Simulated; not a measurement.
# Rb2Ir: a trial structure relaxed

The task: take a trial cell of Rb2Ir to zero force and stress.

Computed with an electronic-structure code (DFT PBE, scalar-relativistic, plane waves, PAW, unless a step's input says otherwise).

### 1 Starting point

Symmetry: P4/mmm, No. 123, tetragonal system. Conventional cell: a = 5.133 Å, b = 5.133 Å, c = 4.485 Å, α = 90.00°, β = 90.00°, γ = 90.00°. Rb (site symmetry mmm) has 2 Ir at 2.57 Å as nearest neighbours. Ir (site symmetry 4/mmm) has 4 Rb at 2.57 Å as nearest neighbours.

Structure file:

```
Rb Ir
1.0
     5.13290    0.00000    0.00000
     0.00000    5.13290    0.00000
     0.00000    0.00000    4.48520
Rb Ir
2 1
Direct
  0.00000 0.50000 0.00000
  0.50000 0.00000 0.00000
  0.00000 0.00000 0.00000
```

A structure generator made this guess: species swapped into a database cell of CuI2 (P4/mmm, No. 123), with Ir on the Cu sites and Rb on the I sites. The dimensions are guesses.

### 2 Probe: one point on a coarse mesh

The input, input.yaml:

```yaml
crystal:
  lattice:
    - [5.13289607, 0.0, 0.0]
    - [0.0, 5.13289607, 0.0]
    - [0.0, 0.0, 4.48519786]
  atoms:
    - { symbol: Rb, position: [0.0, 0.5, 0.0] }
    - { symbol: Rb, position: [0.5, 0.0, 0.0] }
    - { symbol: Ir, position: [0.0, 0.0, 0.0] }
basis:
  ecutwfc: 420
kpoints:
  mp_grid: { grid: [4, 4, 4] }
hamiltonian:
  xc: pbe
scf:
  occupations: { method: gaussian, width: 0.1 }
  lower_state_search: "off"
output:
  forces: true
  stress: true
  eigenvalues: true
```

Run with:

```
> dft run input.yaml --threads 1 --pin off --max-ram 2048MiB --backend cpu --events-out ev --progress --plain --runs-dir out
```

The log of the run, shortened:

```text
Warning: RAYON_NUM_THREADS=1 ignored (pool sized by the plan → 1); use --threads N
[...]
Pseudopotentials: kind: paw
Pseudopotential: Rb, paw, valence charge 9, recommended cutoff 420 eV (normal), Rb.paw
Pseudopotential: Ir, paw, valence charge 17, recommended cutoff 420 eV (normal), Ir.paw
Functional definition: PBE
[...]
Crystal: 3 atoms, lattice volume = 118.170 Å³
Basis set: ecut = 420 eV, 2343 PW (Γ), exchange–correlation on 72×72×60 points (8 copies of the dense FFT grid, shifted against one another)
Bands: 22, of which v1, the nominal top of the filled ones, is band 18 counted from 1 (17 counted from 0)
Symmetry: 16 space group operations
Space group: P4/mmm (ITA 123), of the structure as read, at distance tolerance 4.9e-5 Å
[...]
SCF iter   8: F=-18464.571700 eV  HF=-18464.571700 eV  |F-HF|=1.49e-7  |Δ(HF+E_count)|=   2.76e-6  Δρ=3.80e-6  dr2=3.85e-8  ethr=2.86e-10  ⟨swp⟩=9.6  Hψ=2046  notcnv=0
[...]
SCF converged after 8 iterations
Free energy (F): -18464.571700 eV
[...]
E sigma→0 (E₀):  -18464.571378 eV
Entropy (-TS):   -0.000644 eV (-0.215 meV/atom)
Fermi energy:    6.695221 eV
[...]
--- Forces (eV/Å), atoms counted from 1 ---
  atom   1  Rb    -0.00000000    -0.00000000     0.00000000
  atom   2  Rb     0.00000000     0.00000000     0.00000000
  atom   3  Ir    -0.00000000    -0.00000000     0.00000000
[...]
--- Stress (GPa, compression-positive) ---
       13.072155       0.000000       0.000000
        0.000000      13.072155       0.000000
        0.000000       0.000000       0.518966
  P = ⅓ Tr σ = 8.8878 GPa (88.878 kbar)
--- Band table (eV; the first three rows and the last of 18) ---
[... band rows left out ...]
[...]
```

It took 1.4 s on 1 thread of Intel Xeon 6975P-C (Granite Rapids), shared host; peak memory 0.4 GiB.

Read-out: pressure 8.9 GPa, largest force 0.00 eV/Å, gap on this mesh none (metal). A guess like this is first relaxed loosely on the coarse mesh.

### 3 Rough relaxation on the coarse mesh

input.yaml: that of step 2 with these lines changed.

```diff
@@ -22 +22,6 @@
   eigenvalues: true
+relax:
+  adjacent_minimum: "off"
+  f_tol: 0.04
+  max_steps: 70
+  cell: { stress_tol: 0.4 }
```

Run with:

```
> dft run input.yaml --threads 1 --pin off --max-ram 2048MiB --backend cpu --events-out ev --progress --plain --runs-dir out
```

The log of the run:

```text
Warning: RAYON_NUM_THREADS=1 ignored (pool sized by the plan → 1); use --threads N
Engine: dft, x86_64-unknown-linux-gnu
Pseudopotentials: kind: paw
Pseudopotential: Rb, paw, valence charge 9, recommended cutoff 420 eV (normal), Rb.paw
Pseudopotential: Ir, paw, valence charge 17, recommended cutoff 420 eV (normal), Ir.paw
Functional definition: PBE
  parameter kappa = 0.804
  parameter beta = 0.06672455060314922
  exchange = pbe_x(kappa = kappa, mu = beta*pi^2/3)
  correlation = pbe_c(beta = beta)
Crystal: 3 atoms, lattice volume = 118.170 Å³
Basis set: ecut = 420 eV, 2343 PW (Γ), exchange–correlation on 72×72×60 points (8 copies of the dense FFT grid, shifted against one another)
Bands: 22, of which v1, the nominal top of the filled ones, is band 18 counted from 1 (17 counted from 0)
Symmetry: 16 space group operations
Space group: P4/mmm (ITA 123), of the structure as read, at distance tolerance 4.9e-5 Å
k-points: 18 of 64
Non-local potential: Rb, projectors of the file, l = 0: 3, l = 1: 2, l = 2: 2
Non-local potential: Ir, projectors of the file, l = 0: 3, l = 1: 2, l = 2: 2, l = 3: 1
PAW form: soft (Blöchl's): semilocal exchange-correlation on the pseudo side does not see the compensation charge
PAW one-centre angular grid: Rb, 110 points (default); XC on 64 Gauss nodes
PAW one-centre angular grid: Ir, 590 points (default); XC on 64 Gauss nodes
Initial density: superposition of atomic densities (neutral atoms: chi_scale 0, normalization atom), corrected by the library's trained network
Initial wavefunctions: pseudopotential atomic-orbital guess
Functional: x = pbe(κ = 0.804, μ = 0.2195149727645171), c = pbe(β = 0.06672455060314922)
SCF iter   1: F=—  HF=-18464.607810 eV  |F-HF|=—  |Δ(HF+E_count)|=         —  Δρ=1.65e-2  dr2=2.18e-1  ethr=1.77e-3  ⟨swp⟩=6.4  Hψ=2028  notcnv=0
preconditioner: auto → Resta (q_TF=auto, 2.228 Å⁻¹)  ε∞=4.0  [insulator: Δε(μ)=0.307 eV  Ē_g=9.385 eV  σ=0.100 eV  W_gap=0.97  n_scr=26 (ndim 8)  ℏωp=16.4 eV  f_vac=0.213  D(μ)=0.11/eV (n_scr^D=0)  ε∞_Penn≈4.0]
SCF iter   2: F=—  HF=-18464.575859 eV  |F-HF|=—  |Δ(HF+E_count)|=   3.20e-2  Δρ=8.35e-3  dr2=8.94e-2  ethr=6.23e-4  ⟨swp⟩=2.0  Hψ=675  notcnv=0  defer=2
SCF iter   3: F=—  HF=-18464.567600 eV  |F-HF|=—  |Δ(HF+E_count)|=   8.26e-3  Δρ=4.27e-3  dr2=2.59e-2  ethr=2.55e-4  ⟨swp⟩=2.0  Hψ=467  notcnv=0  defer=2
SCF iter   4: F=—  HF=-18464.568757 eV  |F-HF|=—  |Δ(HF+E_count)|=   1.16e-3  Δρ=9.25e-4  dr2=3.00e-3  ethr=7.39e-5  ⟨swp⟩=2.1  Hψ=543  notcnv=0  defer=2
SCF iter   5: F=—  HF=-18464.571340 eV  |F-HF|=—  |Δ(HF+E_count)|=   2.58e-3  Δρ=2.48e-4  dr2=1.42e-4  ethr=8.58e-6  ⟨swp⟩=2.2  Hψ=629  notcnv=0  defer=2
SCF iter   6: F=—  HF=-18464.571704 eV  |F-HF|=—  |Δ(HF+E_count)|=   3.64e-4  Δρ=6.47e-5  dr2=7.01e-6  ethr=4.05e-7  ⟨swp⟩=2.0  Hψ=591  notcnv=0  defer=2
SCF iter   7: F=—  HF=-18464.571697 eV  |F-HF|=—  |Δ(HF+E_count)|=   6.54e-6  Δρ=1.33e-5  dr2=3.99e-7  ethr=2.00e-8  ⟨swp⟩=2.1  Hψ=591  notcnv=0  defer=7
SCF iter   8: F=-18464.571700 eV  HF=-18464.571700 eV  |F-HF|=1.49e-7  |Δ(HF+E_count)|=   2.76e-6  Δρ=3.80e-6  dr2=3.85e-8  ethr=2.86e-10  ⟨swp⟩=9.6  Hψ=2046  notcnv=0
SCF 1 converged in 8 iterations: F = -18464.571700 eV  dr2 = 3.85e-8
relax step   1: F+E_penalty+E_count = -18464.57169999 eV  Δ(F+E_penalty+E_count) = +0.000e0 eV  max|allowed force component| = 6.048e-30 eV/Å  Δτ_max = 0.0000 Å  P = +8.888 GPa  Ω = 118.170 Å³  (8 SCF iters, dr2 threshold 1.00e-7 eV, accepted)
Crystal: 3 atoms, lattice volume = 130.325 Å³
Basis set: ecut = 420 eV, 2567 PW (Γ), exchange–correlation on 72×72×60 points (8 copies of the dense FFT grid, shifted against one another)
Initial density: handed on by an earlier stage of this run
Initial wavefunctions: those handed on with the density
iter 1 solved again at ethr=1.03e-3 eV; its pass at ethr=3.10e-3 eV (dr2=3.62e-1 eV) is discarded
SCF iter   1: F=—  HF=-18465.303837 eV  |F-HF|=—  |Δ(HF+E_count)|=         —  Δρ=9.76e-3  dr2=3.61e-1  ethr=1.03e-3  ⟨swp⟩=1.0  Hψ=2497  notcnv=0
preconditioner: auto → LDOS  [insulator: Δε(μ)=0.109 eV  Ē_g=9.037 eV  σ=0.100 eV  W_gap=0.55  n_scr=26 (ndim 8)  ℏωp=15.6 eV  f_vac=0.278  D(μ)=2.34/eV (n_scr^D=10)  ε∞_Penn≈4.0  β→1.0]
SCF iter   2: F=—  HF=-18465.291887 eV  |F-HF|=—  |Δ(HF+E_count)|=   1.20e-2  Δρ=1.31e-2  dr2=2.76e-1  ethr=1.03e-3  ⟨swp⟩=2.4  Hψ=590  notcnv=0
SCF iter   3: F=—  HF=-18465.255067 eV  |F-HF|=—  |Δ(HF+E_count)|=   3.68e-2  Δρ=3.40e-3  dr2=2.32e-2  ethr=7.88e-4  ⟨swp⟩=2.0  Hψ=610  notcnv=0  defer=1
SCF iter   4: F=—  HF=-18465.256607 eV  |F-HF|=—  |Δ(HF+E_count)|=   1.54e-3  Δρ=1.20e-3  dr2=2.94e-3  ethr=6.64e-5  ⟨swp⟩=2.0  Hψ=584  notcnv=0  defer=2
SCF iter   5: F=—  HF=-18465.256931 eV  |F-HF|=—  |Δ(HF+E_count)|=   3.25e-4  Δρ=5.32e-4  dr2=4.85e-4  ethr=8.41e-6  ⟨swp⟩=2.0  Hψ=447  notcnv=0  defer=2
SCF iter   6: F=—  HF=-18465.257054 eV  |F-HF|=—  |Δ(HF+E_count)|=   1.23e-4  Δρ=1.85e-4  dr2=5.84e-5  ethr=1.39e-6  ⟨swp⟩=2.0  Hψ=467  notcnv=0  defer=2
SCF iter   7: F=—  HF=-18465.257038 eV  |F-HF|=—  |Δ(HF+E_count)|=   1.64e-5  Δρ=2.12e-5  dr2=7.76e-7  ethr=1.67e-7  ⟨swp⟩=2.1  Hψ=507  notcnv=0  defer=3
SCF iter   8: F=-18465.257038 eV  HF=-18465.257038 eV  |F-HF|=1.72e-8  |Δ(HF+E_count)|=   7.66e-7  Δρ=1.04e-5  dr2=8.80e-8  ethr=8.57e-10  ⟨swp⟩=7.8  Hψ=1866  notcnv=0
SCF 2 converged in 8 iterations: F = -18465.257038 eV  dr2 = 8.80e-8
relax step   2: F+E_penalty+E_count = -18465.25703845 eV  Δ(F+E_penalty+E_count) = -6.853e-1 eV  max|allowed force component| = 9.519e-29 eV/Å  Δτ_max = 0.0000 Å  P = +4.255 GPa  Ω = 130.325 Å³  energy of the carried Pulay correction = -7.564e-4 eV  (8 SCF iters, dr2 threshold 3.00e-7 eV, accepted)
Crystal: 3 atoms, lattice volume = 142.270 Å³
Basis set: ecut = 420 eV, 2787 PW (Γ), exchange–correlation on 72×72×60 points (8 copies of the dense FFT grid, shifted against one another)
iter 1 solved again at ethr=1.49e-3 eV; its pass at ethr=3.10e-3 eV (dr2=5.21e-1 eV) is discarded
SCF iter   1: F=—  HF=-18465.655997 eV  |F-HF|=—  |Δ(HF+E_count)|=         —  Δρ=1.38e-2  dr2=5.19e-1  ethr=1.49e-3  ⟨swp⟩=1.0  Hψ=2480  notcnv=0
preconditioner: auto → LDOS  [metal: Δε(μ)=0.057 eV  Ē_g=8.841 eV  σ=0.100 eV  W_gap=0.30  n_scr=26 (ndim 8)  ℏωp=14.9 eV  f_vac=0.288  D(μ)=5.00/eV (n_scr^D=38)  β→1.0]
SCF iter   2: F=—  HF=-18465.622426 eV  |F-HF|=—  |Δ(HF+E_count)|=   3.36e-2  Δρ=1.22e-2  dr2=1.22e-1  ethr=1.48e-3  ⟨swp⟩=2.0  Hψ=496  notcnv=0
SCF iter   3: F=—  HF=-18465.602723 eV  |F-HF|=—  |Δ(HF+E_count)|=   1.97e-2  Δρ=4.12e-3  dr2=3.90e-2  ethr=3.48e-4  ⟨swp⟩=2.1  Hψ=625  notcnv=0
SCF iter   4: F=—  HF=-18465.605222 eV  |F-HF|=—  |Δ(HF+E_count)|=   2.50e-3  Δρ=1.13e-3  dr2=2.14e-3  ethr=1.11e-4  ⟨swp⟩=2.0  Hψ=644  notcnv=0
SCF iter   5: F=—  HF=-18465.606208 eV  |F-HF|=—  |Δ(HF+E_count)|=   9.86e-4  Δρ=3.74e-4  dr2=3.87e-4  ethr=6.11e-6  ⟨swp⟩=2.0  Hψ=490  notcnv=0
SCF iter   6: F=—  HF=-18465.606390 eV  |F-HF|=—  |Δ(HF+E_count)|=   1.82e-4  Δρ=1.03e-4  dr2=3.46e-5  ethr=1.11e-6  ⟨swp⟩=2.0  Hψ=481  notcnv=0
SCF iter   7: F=—  HF=-18465.606441 eV  |F-HF|=—  |Δ(HF+E_count)|=   5.05e-5  Δρ=3.41e-5  dr2=3.41e-6  ethr=9.90e-8  ⟨swp⟩=2.0  Hψ=591  notcnv=0
SCF iter   8: F=-18465.606440 eV  HF=-18465.606440 eV  |F-HF|=4.85e-8  |Δ(HF+E_count)|=   2.24e-7  Δρ=6.11e-6  dr2=7.55e-8  ethr=8.57e-10  ⟨swp⟩=5.2  Hψ=1816  notcnv=0
SCF 3 converged in 8 iterations: F = -18465.606440 eV  dr2 = 7.55e-8
relax step   3: F+E_penalty+E_count = -18465.60644038 eV  Δ(F+E_penalty+E_count) = -3.494e-1 eV  max|allowed force component| = 2.314e-29 eV/Å  Δτ_max = 0.0000 Å  P = +1.955 GPa  Ω = 142.270 Å³  energy of the carried Pulay correction = -1.448e-3 eV  (8 SCF iters, dr2 threshold 3.00e-7 eV, accepted)
[... from here on, the SCF cycles and remarks between the steps are left out ...]
relax step   4: F+E_penalty+E_count = -18465.83846817 eV  Δ(F+E_penalty+E_count) = -2.320e-1 eV  max|allowed force component| = 4.930e-30 eV/Å  Δτ_max = 0.0000 Å  P = +0.641 GPa  Ω = 150.173 Å³  energy of the carried Pulay correction = -1.935e-3 eV  (9 SCF iters, dr2 threshold 3.00e-7 eV, accepted)
relax step   5: F+E_penalty+E_count = -18465.98230528 eV  Δ(F+E_penalty+E_count) = -1.438e-1 eV  max|allowed force component| = 5.588e-30 eV/Å  Δτ_max = 0.0000 Å  P = -0.534 GPa  Ω = 151.245 Å³  energy of the carried Pulay correction = -2.090e-3 eV  (8 SCF iters, dr2 threshold 3.00e-7 eV, accepted)
relax step   6: F+E_penalty+E_count = -18466.08743922 eV  Δ(F+E_penalty+E_count) = -1.051e-1 eV  max|allowed force component| = 6.508e-30 eV/Å  Δτ_max = 0.0000 Å  P = -0.920 GPa  Ω = 146.078 Å³  energy of the carried Pulay correction = -1.912e-3 eV  (8 SCF iters, dr2 threshold 3.00e-7 eV, accepted)
relax step   7: F+E_penalty+E_count = -18466.22834437 eV  Δ(F+E_penalty+E_count) = -1.409e-1 eV  max|allowed force component| = 8.204e-29 eV/Å  Δτ_max = 0.0000 Å  P = -1.010 GPa  Ω = 138.961 Å³  energy of the carried Pulay correction = -1.617e-3 eV  (8 SCF iters, dr2 threshold 3.00e-7 eV, accepted)
relax step   8: F+E_penalty+E_count = -18466.40678461 eV  Δ(F+E_penalty+E_count) = -1.784e-1 eV  max|allowed force component| = 1.657e-29 eV/Å  Δτ_max = 0.0000 Å  P = -1.174 GPa  Ω = 132.445 Å³  energy of the carried Pulay correction = -1.333e-3 eV  (7 SCF iters, dr2 threshold 3.00e-7 eV, accepted)
relax step   9: F+E_penalty+E_count = -18466.61953693 eV  Δ(F+E_penalty+E_count) = -2.128e-1 eV  max|allowed force component| = 2.136e-30 eV/Å  Δτ_max = 0.0000 Å  P = -1.281 GPa  Ω = 125.624 Å³  energy of the carried Pulay correction = -1.011e-3 eV  (9 SCF iters, dr2 threshold 3.00e-7 eV, accepted)
relax step  10: F+E_penalty+E_count = -18466.81903176 eV  Δ(F+E_penalty+E_count) = -1.995e-1 eV  max|allowed force component| = 1.841e-30 eV/Å  Δτ_max = 0.0000 Å  P = -0.704 GPa  Ω = 117.764 Å³  energy of the carried Pulay correction = -5.964e-4 eV  (10 SCF iters, dr2 threshold 3.00e-7 eV, accepted)
relax step  11: F+E_penalty+E_count = -18466.83139454 eV  Δ(F+E_penalty+E_count) = -1.236e-2 eV  max|allowed force component| = 2.104e-30 eV/Å  Δτ_max = 0.0000 Å  P = +1.227 GPa  Ω = 110.205 Å³  energy of the carried Pulay correction = -1.695e-4 eV  (8 SCF iters, dr2 threshold 3.00e-7 eV, accepted)
relax step  12: F+E_penalty+E_count = -18466.86910678 eV  Δ(F+E_penalty+E_count) = -3.771e-2 eV  max|allowed force component| = 1.841e-30 eV/Å  Δτ_max = 0.0000 Å  P = +0.050 GPa  Ω = 113.749 Å³  energy of the carried Pulay correction = -3.709e-4 eV  (6 SCF iters, dr2 threshold 3.00e-7 eV, accepted)
relax step  13: F+E_penalty+E_count = -18466.87125203 eV  Δ(F+E_penalty+E_count) = -2.145e-3 eV  max|allowed force component| = 2.367e-30 eV/Å  Δτ_max = 0.0000 Å  P = -0.035 GPa  Ω = 113.784 Å³  energy of the carried Pulay correction = -3.824e-4 eV  (5 SCF iters, dr2 threshold 3.00e-7 eV, accepted)
relax step  14: F+E_penalty+E_count = -18466.99410832 eV  Δ(F+E_penalty+E_count) = -1.229e-1 eV  max|allowed force component| = 2.104e-30 eV/Å  Δτ_max = 0.0000 Å  P = +1.515 GPa  Ω = 113.784 Å³  stress off target by 2.25e0 GPa  SCF on the basis re-selected at this cell (its energy is not comparable with the rows above)  (6 SCF iters)
relax step  15: F+E_penalty+E_count = -18467.03782737 eV  Δ(F+E_penalty+E_count) = -4.372e-2 eV  max|allowed force component| = 5.128e-30 eV/Å  Δτ_max = 0.0000 Å  P = +0.528 GPa  Ω = 118.633 Å³  energy of the carried Pulay correction = -2.148e-4 eV  (6 SCF iters, dr2 threshold 3.00e-7 eV, accepted)
relax step  16: F+E_penalty+E_count = -18467.04333649 eV  Δ(F+E_penalty+E_count) = -5.509e-3 eV  max|allowed force component| = 5.982e-30 eV/Å  Δτ_max = 0.0000 Å  P = -0.059 GPa  Ω = 122.022 Å³  energy of the carried Pulay correction = -3.742e-4 eV  (6 SCF iters, dr2 threshold 3.00e-7 eV, accepted)
iter 1 solved again at ethr=1.14e-6 eV; its pass at ethr=3.10e-3 eV (dr2=3.99e-4 eV) is discarded
SCF iter   1: F=—  HF=-18467.042751 eV  |F-HF|=—  |Δ(HF+E_count)|=         —  Δρ=1.94e-4  dr2=2.70e-6  ethr=1.14e-6  ⟨swp⟩=3.1  Hψ=3035  notcnv=0
preconditioner: auto → LDOS  [insulator: Δε(μ)=0.447 eV  Ē_g=9.327 eV  σ=0.100 eV  W_gap=0.80  n_scr=22 (ndim 8)  ℏωp=16.1 eV  f_vac=0.187  D(μ)=0.73/eV (n_scr^D=4)  ε∞_Penn≈4.0  β→1.0]
SCF iter   2: F=—  HF=-18467.043667 eV  |F-HF|=—  |Δ(HF+E_count)|=   9.16e-4  Δρ=3.70e-5  dr2=4.65e-6  ethr=7.72e-9  ⟨swp⟩=2.0  Hψ=637  notcnv=0
SCF iter   3: F=—  HF=-18467.043667 eV  |F-HF|=—  |Δ(HF+E_count)|=   4.20e-7  Δρ=2.66e-5  dr2=1.45e-6  ethr=7.72e-9  ⟨swp⟩=2.0  Hψ=492  notcnv=0
SCF iter   4: F=—  HF=-18467.043667 eV  |F-HF|=—  |Δ(HF+E_count)|=   2.68e-7  Δρ=3.57e-6  dr2=3.03e-8  ethr=4.16e-9  ⟨swp⟩=2.0  Hψ=474  notcnv=0
SCF iter   5: F=—  HF=-18467.043667 eV  |F-HF|=—  |Δ(HF+E_count)|=   1.61e-8  Δρ=1.44e-6  dr2=4.67e-9  ethr=8.67e-11  ⟨swp⟩=2.3  Hψ=512  notcnv=0
SCF iter   6: F=-18467.043667 eV  HF=-18467.043667 eV  |F-HF|=3.64e-12  |Δ(HF+E_count)|=   2.42e-9  Δρ=2.21e-7  dr2=1.94e-10  ethr=5.49e-12  ⟨swp⟩=5.1  Hψ=1452  notcnv=0
SCF 17 converged in 6 iterations: F = -18467.043667 eV  dr2 = 1.94e-10
relax step  17: F+E_penalty+E_count = -18467.04366661 eV  Δ(F+E_penalty+E_count) = -3.301e-4 eV  max|allowed force component| = 6.837e-30 eV/Å  Δτ_max = 0.0000 Å  P = -0.059 GPa  Ω = 122.022 Å³  stress off target by 1.03e-1 GPa  SCF on the basis re-selected at this cell (its energy is not comparable with the rows above)  (6 SCF iters)
basis re-selected at this cell: Δ(F+E_penalty+E_count) = -3.301e-4 eV, ΔP = -0.000 GPa vs the last step (what re-selecting the basis moved, of the pressure what is left beyond the Pulay correction that the steps carried, after the strain that the cell walked since its last selection, with what the two solves' SCF thresholds leave and, on support functions, any second-order correction that the steps lacked; it is no measure of the basis error at this ecutwfc). This SCF's stress stands 1.03e-1 GPa from its target on what of the cell is left free (relax.cell.stress_tol is 4.00e-1 GPa) and its largest allowed force component is 6.84e-30 eV/Å (relax.f_tol is 4.00e-2 eV/Å): within both
SCF converged after 6 iterations
Free energy (F): -18467.043667 eV
Harris-Foulkes:  -18467.043667 eV  (|F-HF|=3.64e-12)
Internal energy: -18467.040027 eV  (E = F + TS)
E sigma→0 (E₀):  -18467.041847 eV
Entropy (-TS):   -0.003640 eV (-1.213 meV/atom)
Fermi energy:    6.186991 eV
--- Per-component energies (eV) ---
  E_band       = -526.670460
  E_kinetic    = 1007.228543
  E_local      = -4357.419118  (includes V_loc(G=0)·N_el)
  E_nonlocal   = 423.072483
  E_hartree    = 1639.057873
  E_xc         = -526.901028
  E_vxc        = -570.788124  (∫ρ·V_xc dr)
  E_paw        = -14460.063041  (= ΣΔE_a)
  E_vpaw       = -306.880387  (= ΣTr[D̂ρ^β])
  E_aug_tail   = 0.000061  (compensation charges beyond the density's cutoff)
  E_ewald      = -2192.015798
  E_smearing   = -0.003640  (= −TS)
  E_closure    = 0.000000  (closes the sum)
  Σ components = -18467.043667   (vs F -18467.043667, Δ=0.00e0)
--- Forces (eV/Å), atoms counted from 1 ---
  atom   1  Rb     0.00000000     0.00000000     0.00000000
  atom   2  Rb    -0.00000000     0.00000000     0.00000000
  atom   3  Ir    -0.00000000    -0.00000000     0.00000000
  max |Σ_I F_I| component: 6.61e-30 eV/Å
--- Stress (GPa, compression-positive) ---
       -0.103063      -0.000000       0.000000
       -0.000000      -0.103063       0.000000
        0.000000       0.000000       0.028790
  P = ⅓ Tr σ = -0.0591 GPa (-0.591 kbar)
--- Band table (eV; the first three rows and the last of 18) ---
  k-point 0: bands = ["-84.4481", "-41.5751", "-41.1475", "-41.1475", "-22.4665", "-22.4553", "-6.5960", "-6.5960", "-6.3210", "-6.3210", "-4.6581", "-4.6501", "1.9777", "3.9814", "4.8955", "4.9799", "5.9731", "6.5748", "6.5748", "8.3120", "8.3120", "9.3858"]
  k-point 1: bands = ["-84.4437", "-41.6764", "-41.1381", "-41.1381", "-22.1616", "-22.1517", "-6.6766", "-6.6508", "-6.2904", "-6.2904", "-6.0223", "-6.0223", "3.6991", "4.9389", "5.0182", "5.0182", "5.2766", "5.2785", "7.0163", "9.1670", "9.1670", "10.3507"]
  k-point 2: bands = ["-84.4394", "-41.7765", "-41.1287", "-41.1287", "-21.8233", "-21.8148", "-8.2762", "-8.2438", "-5.9538", "-5.9538", "-5.6910", "-5.6910", "4.0284", "4.0284", "5.1728", "5.5936", "5.6891", "8.1689", "8.6281", "8.6281", "9.3496", "10.0411"]
  k-point 17: bands = ["-84.4394", "-41.7765", "-41.1287", "-41.1287", "-21.8181", "-21.8181", "-8.2611", "-8.2611", "-6.0041", "-5.8924", "-5.8024", "-5.6738", "4.2366", "4.2366", "5.8401", "6.0173", "6.0282", "6.7730", "7.5745", "9.6944", "9.7525", "9.8830"]
--- Relaxed structure (15 steps of the walk, 15 accepted, 2 SCFs on fresh bases) ---
  F+E_penalty+E_count = -18467.04366661 eV   max|allowed force component| = 6.837e-30 eV/Å   (the final SCF, on the basis selected at the relaxed cell)
  cell:  # Å, volume = 122.0220 Å³
    - [6.486151854019823, 4.029001565640229e-33, 0.0]
    - [4.029001565640229e-33, 6.486151854019823, 0.0]
    - [0.0, 0.0, 2.9004409628111487]
  atoms:
    - { symbol: Rb, position: [8.90868867630515e-36, 0.5, 0.0] }
    - { symbol: Rb, position: [0.5, -1.5191063957432627e-36, 0.0] }
    - { symbol: Ir, position: [-2.6314273981940945e-36, -9.259744855384945e-37, 0.0] }
```

Run time: 32 s. Hardware: 1 thread of Intel Xeon 6975P-C (Granite Rapids), shared host; peak memory 0.42 GiB.

Relaxation path:

| step | energy from step 1 (eV/cell) | largest force component (eV/Å) | pressure (GPa) | volume (Å³) |
| --- | --- | --- | --- | --- |
| 1 | 0.0000 | 0.0000 | 8.89 | 118.17 |
| 2 | -0.6853 | 0.0000 | 4.25 | 130.33 |
| 3 | -1.0347 | 0.0000 | 1.96 | 142.27 |
| 4 | -1.2668 | 0.0000 | 0.64 | 150.17 |
| 5 | -1.4106 | 0.0000 | -0.53 | 151.24 |
| 6 | -1.5157 | 0.0000 | -0.92 | 146.08 |
| 7 | -1.6566 | 0.0000 | -1.01 | 138.96 |
| 8 | -1.8351 | 0.0000 | -1.17 | 132.44 |
| 9 | -2.0478 | 0.0000 | -1.28 | 125.62 |
| 10 | -2.2473 | 0.0000 | -0.70 | 117.76 |
| 11 | -2.2597 | 0.0000 | 1.23 | 110.20 |
| 12 | -2.2974 | 0.0000 | 0.05 | 113.75 |
| 13 | -2.2996 | 0.0000 | -0.03 | 113.78 |
| 14 | -2.4224 | 0.0000 | 1.51 | 113.78 |
| 15 | -2.4661 | 0.0000 | 0.53 | 118.63 |
| 16 | -2.4716 | 0.0000 | -0.06 | 122.02 |
| 17 | -2.4720 | 0.0000 | -0.06 | 122.02 |

Step 1 is the start. Steps 14, 17 each repeat the geometry before them on a plane-wave basis chosen anew, so the energy can jump there without any move.

|  | before | after | change |
| --- | --- | --- | --- |
| a (Å) | 5.133 | 6.486 | +26.4 % |
| b (Å) | 5.133 | 6.486 | +26.4 % |
| c (Å) | 4.485 | 2.900 | -35.3 % |
| volume (Å³/atom) | 39.39 | 40.67 | +3.3 % |
| shortest distance (Å) | 2.566 | 2.900 | +13.0 % |
| space group (0.01 Å) | P4/mmm | P4/mmm | same |

Forces and stress were held to the start's 16 operations: a distortion of lower symmetry was not tested.

(Continued in part 2 of 2.)
